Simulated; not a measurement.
# Os: response to strain, part 2 of 2

Os is deformed so: equal xy, yz and zx engineering shear strains of +1 %. What stress and forces result, by LAPW, PAW and all-electron datasets made for the crystal?

DFT PBEsol; a database cell (COD). «Crystal datasets» are all-electron PAW datasets made for this crystal. The steps go on from the part before.

### Step 5. All-electron PAW on datasets made for the crystal

File input.yaml:

```yaml
crystal:
  lattice:
    - [0.01945, 1.954725, 1.954725]
    - [1.954725, 0.01945, 1.954725]
    - [1.954725, 1.954725, 0.01945]
  atoms:
    - { symbol: Os, position: [0.0, 0.0, 0.0] }
kpoints:
  mp_grid: { grid: [14, 14, 14] }
scf:
  occupations: { method: fermi_dirac, width: 0.03 }
hamiltonian:
  xc: pbesol
  pseudopotentials: { kind: all_electron, datasets: crystal }
output:
  forces: true
  stress: true
  eigenvalues: true
  efg: { contact_densities: true }
```

Launch:

```sh
$ dft run input.yaml --threads 1 --pin off --max-ram 3072MiB --backend cpu --events-out ev --progress --plain --runs-dir out
```

What it wrote:

```text
hamiltonian.pseudopotentials.datasets: crystal makes datasets for this crystal and solves the spheres of its atoms anew in each pass: cutoff 300.0 eV, the density's 1200.0 eV; for an error of 0.50 meV an atom under PBE, 0.5 meV for the cell; an energy difference from a run of another recipe may be off by several times the error for the cell, under r2SCAN by more, where some 0.1 meV an atom stays at smaller errors; Os in spheres of 1.365 Å, 8 of its electrons in bands, 22 on its site; only band paths and densities of states list, in semicore columns, the levels of the semicore shells that are solved separately: 4f of Os, 5s of Os, 5p of Os
Os: output.efg is read without spin–orbit coupling, which moves field gradients at and beside such atoms by some per cent and up to a factor of two; PAW files take it under magnetization.noncollinear and magnetization.spin_orbit
Engine: dft
Pseudopotentials: kind: all_electron
Pseudopotential: Os, paw, valence charge 30, recommended cutoff 300 eV (normal), Koelling and Harmon's equation, gaussian nucleus
Functional definition: PBEsol
  exchange = pbesol_x
  correlation = pbesol_c
Crystal: 1 atoms, lattice volume = 14.715 Å³
Basis set: ecut = 300 eV, 169 PW (Γ), exchange–correlation on 32×32×32 points (8 copies of the dense FFT grid, shifted against one another)
Bands: 8, of which v1, the nominal top of the filled ones, is band 4 counted from 1 (3 counted from 0)
Symmetry: 12 space group operations
Space group: R-3m (ITA 166), of the structure as read, at distance tolerance 2.5e-5 Å
k-points: 288 of 2744
Non-local potential: Os, projectors of the file, l = 0: 1, l = 1: 1, l = 2: 2
PAW form: soft (Blöchl's): semilocal exchange-correlation on the pseudo side does not see the compensation charge
PAW one-centre angular grid: Os, 590 points (default); XC on its mesh's 1815 points in the sphere
Initial density: superposition of atomic densities (neutral atoms: chi_scale 0, normalization atom)
Initial wavefunctions: pseudopotential atomic-orbital guess
Functional: x = pbesol(κ = 0.804, μ = 0.12345679012345678), c = pbesol(β = 0.046)
iter 1 solved again at ethr=3.44e-2 eV; its pass at ethr=1.00e-1 eV (dr2=2.75e0 eV) is discarded
SCF iter   1: F=—  HF=-469293.084199 eV  |F-HF|=—  |Δ(HF+E_count)|=         —  Δρ=1.38e-1  dr2=2.84e0  ethr=3.44e-2  ⟨swp⟩=2.1  Hψ=14058  notcnv=0
preconditioner: auto → none  [metal: Δε(μ)=0.009 eV  Ē_g=11.457 eV  σ=0.030 eV  W_gap=0.07  n_scr=0 (ndim 8)  ℏωp=27.4 eV  f_vac=0.000  D(μ)=1.12/eV (n_scr^D=14)]
iter 2 solved again at ethr=8.02e-4 eV; its pass at ethr=3.44e-2 eV (dr2=6.41e-2 eV) is discarded
SCF iter   2: F=—  HF=-469292.293523 eV  |F-HF|=—  |Δ(HF+E_count)|=   7.91e-1  Δρ=2.17e-2  dr2=6.25e-2  ethr=8.02e-4  ⟨swp⟩=3.3  Hψ=10004  notcnv=0  defer=62
SCF iter   3: F=—  HF=-469292.248543 eV  |F-HF|=—  |Δ(HF+E_count)|=   4.50e-2  Δρ=5.19e-3  dr2=2.72e-3  ethr=7.81e-4  ⟨swp⟩=2.3  Hψ=4704  notcnv=0  defer=36
SCF iter   4: F=—  HF=-469292.243123 eV  |F-HF|=—  |Δ(HF+E_count)|=   5.42e-3  Δρ=5.85e-4  dr2=2.41e-5  ethr=3.39e-5  ⟨swp⟩=2.3  Hψ=6363  notcnv=0  defer=13
SCF iter   5: F=—  HF=-469292.243535 eV  |F-HF|=—  |Δ(HF+E_count)|=   4.12e-4  Δρ=1.82e-4  dr2=7.62e-7  ethr=3.01e-7  ⟨swp⟩=3.0  Hψ=6558  notcnv=0  defer=2
SCF iter   6: F=—  HF=-469292.243536 eV  |F-HF|=—  |Δ(HF+E_count)|=   8.01e-7  Δρ=5.41e-5  dr2=8.27e-8  ethr=9.52e-9  ⟨swp⟩=2.1  Hψ=3548  notcnv=0
SCF iter   7: F=-469292.243536 eV  HF=-469292.243536 eV  |F-HF|=1.77e-8  |Δ(HF+E_count)|=   9.90e-8  Δρ=1.43e-5  dr2=2.18e-8  ethr=1.03e-9  ⟨swp⟩=2.0  Hψ=3520  notcnv=0
SCF 1 converged in 7 iterations: F = -469292.243541 eV  dr2 = 2.18e-8
  Residual-converged pass: ⟨swp⟩=3.3  Hψ=4726  notcnv=0  max |occ|·‖R‖ = 3.7e-6 eV (tolerance 3.7e-6 eV)  dr2=2.17e-8  dr2_onsite=1.13e-8  max |Δocc| = 3.7e-10
SCF converged after 7 iterations
Free energy (F): -469292.243541 eV
Harris-Foulkes:  -469292.243541 eV  (|F-HF|=1.77e-8)
Internal energy: -469292.239254 eV  (E = F + TS)
E sigma→0 (E₀):  -469292.241398 eV
Entropy (-TS):   -0.004287 eV (-4.287 meV/atom)
Past the cutoff: the bands carry plane waves up to 1.75 times it, of which those up to 1.5 times it add -0.000330 eV an atom, each by itself; the spheres take 0.000166 eV an atom off the energy for waves past 1.75 times it
By the cutoff:   a pressure is off by up to 0.007 GPa (1.2 times the spheres' own share and the shells' term, over an atom's volume, and 0.004 GPa: a bound that held against runs at twice the plane waves)
Past the cutoffs: a stress includes 0.0025 GPa for waves and charges beyond them, in addition to the slope of what the spheres take
In the spheres:  the bands' charges fall short by 8.4e-7 e at most (sound up to 1e-3), those of shells solved beside the bands by 7.0e-8 e (sound up to 5e-4)
Fermi energy:    30.535356 eV
--- Per-component energies (eV) ---
  The terms above E_closure are by the made datasets' own strengths, without shells solved beside the bands.
--- Forces (eV/Å), atoms counted from 1 ---
  atom   1  Os     0.00000000     0.00000000     0.00000000
  max |Σ_I F_I| component: 1.31e-31 eV/Å
--- Stress (GPa, compression-positive) ---
      -19.811419      -2.428219      -2.428219
       -2.428219     -19.811419      -2.428219
       -2.428219      -2.428219     -19.811419
  P = ⅓ Tr σ = -19.8114 GPa (-198.114 kbar)
  It holds what live shells' own plane waves past their cutoff add
--- PAW observables at the nuclei: V_zz in 10²¹ V/m², potentials from the cell's mean, atoms counted from 1 ---
  atom   1  Os V_zz =    +2.646100   η = 0.0000   by run symmetry: allowed
            electrostatic potential = -15465.196580 V   contact ρ = 10292923.623160 e/Å³
--- Band table (eV; the first three rows and the last of 288) ---
  k-point 0: bands = ["20.1493", "27.6155", "27.8610", "27.8610", "30.6327", "30.6327", "43.9578"]
  k-point 1: bands = ["20.3788", "27.6477", "27.7884", "27.9704", "30.5540", "30.5574", "44.3764"]
  k-point 2: bands = ["21.0253", "27.3697", "27.9755", "28.2283", "30.4192", "30.4314", "45.3976"]
  k-point 287: bands = ["23.2527", "27.6810", "27.6810", "30.1782", "32.8263", "32.8263", "38.7206"]
```

Wall time 9.2 s (1 thread of Intel Xeon 6975P-C (Granite Rapids), shared host); peak memory 0.54 GiB.

Read from it: pressure -19.81 GPa; no gap; Vzz Os 2.65 (η = 0.00) (10²¹ V/m²).

### Step 6. Side by side

Stress (GPa, compression positive):

```tsv
method	xx	yy	zz	yz	xz	xy
LAPW	-19.81	-19.81	-19.81	-2.43	-2.43	-2.43
PAW	-19.84	-19.84	-19.84	-2.43	-2.43	-2.43
crystal datasets	-19.81	-19.81	-19.81	-2.43	-2.43	-2.43
```

| method | pressure (GPa) | Vzz Os (10²¹ V/m²) | SCF cycles, all passes |
| --- | --- | --- | --- |
| LAPW | -19.81 | – | 8 |
| PAW | -19.84 | 2.62 | 6 |
| crystal datasets | -19.81 | 2.65 | 7 |

### Step 7. Results

This closing draws on all 2 parts.

| quantity | value |
| --- | --- |
| pressure | LAPW -19.81, PAW -19.84, crystal datasets -19.81 GPa |
| largest shear or deviatoric stress (LAPW) | 2.43 GPa |

What this shows: The largest part of the stress beyond the pressure is 2.43 GPa in size. No run of the undeformed cell stands beside it, so the pressure holds what the given cell had before the change. PAW: stress within 0.03 GPa of LAPW. Crystal datasets: stress within 0.01 GPa of LAPW. Spin-orbit coupling is left out, though the cell holds Os; in elements this heavy it can shift bands and gaps by tenths of an eV.
